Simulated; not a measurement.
**GaH₃+ (doublet): trial inputs and their diagnosis at distance Ga1–H3 = 2.894 Å**

4 inputs are run for GaH₃+ (doublet) as typed; the log has to tell whether the result can be used and what must change.

Program: an electronic-structure code, Gaussian basis. Level of theory: the settings change from run to run. These are calculated values, not measurements.

21 further runs of the same task are left out: 10 for a known fault of the program, 6 that didn't finish, 5 set aside as unsound or not needed.

## Step 1: What is computed

The geometry derives from a PBE0/def2-TZVP stationary point (not a proven minimum). One bond is set to the value named and the two fragments are kept rigid. No spin-orbit coupling is included. The filled d shell of Ga may be among the frozen orbitals whatever the setting's name suggests; the logs give the count.

4 atoms, charge 1, spin multiplicity 2.

Atoms are counted from 1 here; the program's logs count them from 0.

Bond lengths: Ga1–H4 1.532 Å.

## Step 2: Attempt 1

in.yaml reads:

```yaml
crystal:
  periodic: [false, false, false]
  atoms:
    - {symbol: Ga, position_ang: [0.000000, 0.023829, 0.018810]}
    - {symbol: H, position_ang: [0.000000, -2.048762, 0.018810]}
    - {symbol: H, position_ang: [0.000000, 0.254483, -2.865983]}
    - {symbol: H, position_ang: [0.000000, 0.145934, 1.545980]}
basis:
  gaussian: {orbitals: def2-SVP}
total_charge: 1
magnetization: {spin_polarized: false, initial_magnetization: 1}
correlation: {method: fic_mrcisd_q_relaxed, electrons: outside_noble_gas, active_space: {window: {electrons: 3, orbitals: 2}, states: [{multiplicity: 2, weights: [0.5, 0.5, 1]}]}}
accuracy: high
```

Launch:

```console
> dft run in.yaml --threads 1 --pin off --events-out ev --progress --plain --max-ram 2393MiB
```

The log of the run:

```text
Functional definition: HF
  name "HF"
  cite "Fock, Z. Phys. 61, 126 (1930) doi:10.1007/BF01340294"
  parent pbe
  exchange = exact_x
  correlation = 0
869 factors; integrals over basis functions are off by at most 5.1e-9 eV
mean field evaluation 1: about -52359.5256 eV, gradient 9.8e0 eV
mean field evaluation 2: about -52359.5356 eV, gradient 9.8e0 eV
mean field evaluation 4: about -52360.9565 eV, gradient 3.4e0 eV
mean field evaluation 8: about -52361.5674 eV, gradient 6.7e-1 eV
mean field evaluation 16: about -52361.5784 eV, gradient 6.0e-8 eV
mean field -52361.57838100 eV, -1924.2525135491 hartree, gradient 6.0e-8 eV, S^2 0.750000; 2 other end points of the search recorded, 0 dependent functions left out
reference -52361.57838100 eV, -1924.2525135491 hartree; 17, 16 occupied and 30, 31 virtual orbitals, 869 factors
Error: 3 states are sought, and the space of determinants holds 2 states of this symmetry and spin
```

Wall time 1.1 s (1 thread of Arm Neoverse V1, shared host).

**Diagnosis.** The run stopped with an error. It says: «3 states are sought, and the space of determinants holds 2 states of this symmetry and spin». Cure: ask for fewer states or enlarge the space.

## Step 3: Attempt 2

in.yaml reads:

```yaml
crystal:
  periodic: [false, false, false]
  atoms:
    - {symbol: Ga, position_ang: [0.000000, 0.023829, 0.018810]}
    - {symbol: H, position_ang: [0.000000, -2.048762, 0.018810]}
    - {symbol: H, position_ang: [0.000000, 0.254483, -2.865983]}
    - {symbol: H, position_ang: [0.000000, 0.145934, 1.545980]}
basis:
  gaussian: {orbitals: def2-mTZVP}
total_charge: 1
magnetization: {spin_polarized: false, initial_magnetization: 1}
correlation: {method: fic_mrcisd_q, electrons: outside_noble_gas, active_space: {window: {electrons: 3, orbitals: 3}, states: [{multiplicity: 2, irrep: Sigma, weights: [1]}]}}
scf: {lower_state_search: off}
```

Same command.

The log of the run:

```text
Functional definition: HF
  name "HF"
  cite "Fock, Z. Phys. 61, 126 (1930) doi:10.1007/BF01340294"
  parent pbe
  exchange = exact_x
  correlation = 0
these checks for a lower state are left out or cut short: stability, starts, cluster_reference, orbital_swaps, neighbouring_geometries, increment
the irreps are read with x along [0.000, 1.000, 0.000], y along [0.000, 0.000, 1.000] and z along [1.000, 0.000, 0.000] of the geometry given
723 factors; integrals over basis functions are off by at most 2.6e-7 eV
mean field evaluation 1: about -52366.2068 eV, gradient 1.0e1 eV
mean field evaluation 2: about -52366.2075 eV, gradient 1.0e1 eV
mean field evaluation 4: about -52367.6270 eV, gradient 3.5e0 eV
mean field evaluation 8: about -52368.2610 eV, gradient 1.8e-1 eV
mean field -52368.26174702 eV, -1924.4981227203 hartree, gradient 2.3e-6 eV, S^2 0.750000; 0 other end points of the search recorded, 0 dependent functions left out
reference -52368.26174702 eV, -1924.4981227203 hartree; 17, 16 occupied and 28, 29 virtual orbitals, 723 factors
Error: the irrep Sigma is not accepted for these orbitals, which take A', A'', or 1 to 2
```

Wall time 0.45 s (1 thread of Arm Neoverse V1, shared host).

Diagnosis: The run stopped with an error. The symmetry label isn't in the molecule's group. Cure: name an irrep that the log lists.

## Step 4: Attempt 3

in.yaml reads:

```yaml
crystal:
  periodic: [false, false, false]
  atoms:
    - {symbol: Ga, position_ang: [0.000000, 0.045030, 0.035545]}
    - {symbol: H, position_ang: [0.000000, -3.871546, 0.035545]}
    - {symbol: H, position_ang: [0.000000, 0.480897, -5.415848]}
    - {symbol: H, position_ang: [0.000000, 0.275771, 2.921438]}
basis:
  gaussian: {orbitals: def2-TZVP}
total_charge: 1
magnetization: {spin_polarized: false, initial_magnetization: 1}
hamiltonian: {xc: hf}
output: {forces: true, orbitals: {seedname: orbitals}}
```

The command is unchanged.

The log of the run, shortened:

```text
Functional definition: HF
  name "HF"
  cite "Fock, Z. Phys. 61, 126 (1930) doi:10.1007/BF01340294"
  parent pbe
[...]
463 factors; integrals over basis functions are off by at most 8.7e-4 eV
[...]
mean field -52363.10656433 eV, -1924.3086732506 hartree, gradient 1.3e-5 eV, S^2 0.750000; 2 other end points of the search recorded, 0 dependent functions left out
[...]
reference -52363.10656433 eV, -1924.3086732506 hartree; 17, 16 occupied and 49, 50 virtual orbitals, 463 factors
Total energy: -52363.10656433 eV, -1924.3086732506 hartree
Atom 0 at     0.000000     0.045030     0.035545 Å, force    -0.000000    -0.293200     0.992324 eV/Å
Atom 1 at     0.000000    -3.871546     0.035545 Å, force    -0.000000     0.366598    -0.004247 eV/Å
Atom 2 at     0.000000     0.480897    -5.415848 Å, force     0.000000    -0.000084     0.001176 eV/Å
Atom 3 at     0.000000     0.275771     2.921438 Å, force     0.000000    -0.073313    -0.989253 eV/Å
Dipole moment:    -0.000000    -0.640958     0.059942 e Å
```

Run time: 1.4 s. Hardware: 1 thread of Arm Neoverse V1, shared host.

Diagnosis: The run converged, which proves nothing about the input. The coordinates are scaled by the bohr-ångström factor. The shortest distance is 2.90 Å, against 1.53 Å in the geometry of step 1. Its energy belongs to another geometry. Cure: restore the coordinates in ångström.

## Step 5: Attempt 4

in.yaml reads:

```yaml
crystal:
  periodic: [false, false, false]
  atoms:
    - {symbol: Ga, position_ang: [0.300000, -1.998762, 0.318810]}
    - {symbol: H, position_ang: [0.000000, -2.048762, 0.018810]}
    - {symbol: H, position_ang: [0.000000, 0.254483, -2.865983]}
    - {symbol: H, position_ang: [0.000000, 0.145934, 1.545980]}
basis:
  gaussian: {orbitals: 6-31G}
total_charge: 1
magnetization: {spin_polarized: false, initial_magnetization: 1}
hamiltonian: {xc: {name: B3LYP}}
correlation: {method: ccsdt_q_b, electrons: outside_noble_gas}
output: {forces: true}
```

Same command.

The log of the run, shortened:

```text
Functional definition: B3LYP
  name "B3LYP"
  cite "Stephens, Devlin, Chabalowski & Frisch, J. Phys. Chem. 98, 11623 (1994) doi:10.1021/j100096a001"
  cite "Becke, Phys. Rev. A 38, 3098 (1988) doi:10.1103/PhysRevA.38.3098"
  cite "Lee, Yang & Parr, Phys. Rev. B 37, 785 (1988) doi:10.1103/PhysRevB.37.785"
  cite "Vosko, Wilk & Nusair, Can. J. Phys. 58, 1200 (1980) doi:10.1139/p80-159"
[...]
564 factors; integrals over basis functions are off by at most 1.0e-7 eV
[...]
mean field -52291.18945165 eV, -1921.6657681069 hartree, gradient 1.6e-6 eV, S^2 0.750000; 2 other end points of the search recorded, 0 dependent functions left out
unrestricted determinant -52246.30641508 eV, -1920.0163469357 hartree, S^2 1.6309
14 core orbitals not correlated: weight in the atoms' cores, before any rotation towards them, 0.993 or more for the frozen orbitals, at most 0.000 for the correlated occupied ones
reference -52245.03336043 eV, -1919.9695630401 hartree; 3, 2 occupied and 18, 19 virtual orbitals, 564 factors
second order -1.28776820 eV of doubles, -0.20380028 eV of singles
cycle   1  -1.87834439 eV  change   -3.9e-1 eV  update   9.2e-2
[...]
cycle  28  -2.31487785 eV  change   -1.6e-7 eV  update   5.0e-7
perturbative correction -0.00091758 eV, -0.0000337204 hartree
[...]
Total energy: -52247.34915585 eV, -1920.0546669523 hartree
Atom 0 at     0.300000    -1.998762     0.318810 Å, force   497.075739    86.497840   499.622966 eV/Å
Atom 1 at     0.000000    -2.048762     0.018810 Å, force  -497.574946   -85.104582  -499.119308 eV/Å
Atom 2 at     0.000000     0.254483    -2.865983 Å, force    -0.000407    -0.012660     0.015590 eV/Å
Atom 3 at     0.000000     0.145934     1.545980 Å, force     0.499614    -1.380598    -0.519248 eV/Å
Dipole moment:     0.057330    -0.225648     0.000965 e Å
```

Run time: 12 s. Hardware: 1 thread of Arm Neoverse V1, shared host.

**Diagnosis.** The run converged, which proves nothing about the input. One atom lies on top of another. The shortest distance is 0.43 Å, against 1.53 Å in the geometry of step 1. Its energy belongs to another geometry. Fix: restore its position.

## Step 6: Summary

| attempt | level | ended | cause | time |
| --- | --- | --- | --- | --- |
| 1 | MRCISD+Q(relaxed)(3,2)/def2-SVP | stopped by an error | 3 states are sought, and the space of determinants holds 2 states of this symmetry and spin | 1.1 s |
| 2 | MRCISD+Q(3,3)/def2-mTZVP | stopped by an error | the symmetry label isn't in the molecule's group | 0.45 s |
| 3 | HF/def2-TZVP | converged | the coordinates are scaled by the bohr-ångström factor | 1.4 s |
| 4 | CCSDT(Q)/B/6-31G | converged | one atom lies on top of another | 12 s |

2 stopped by an error, 2 converged. The input that converges on a wrong geometry or spin is the dangerous one: no error points at it, so geometry and ⟨S²⟩ have to be checked.
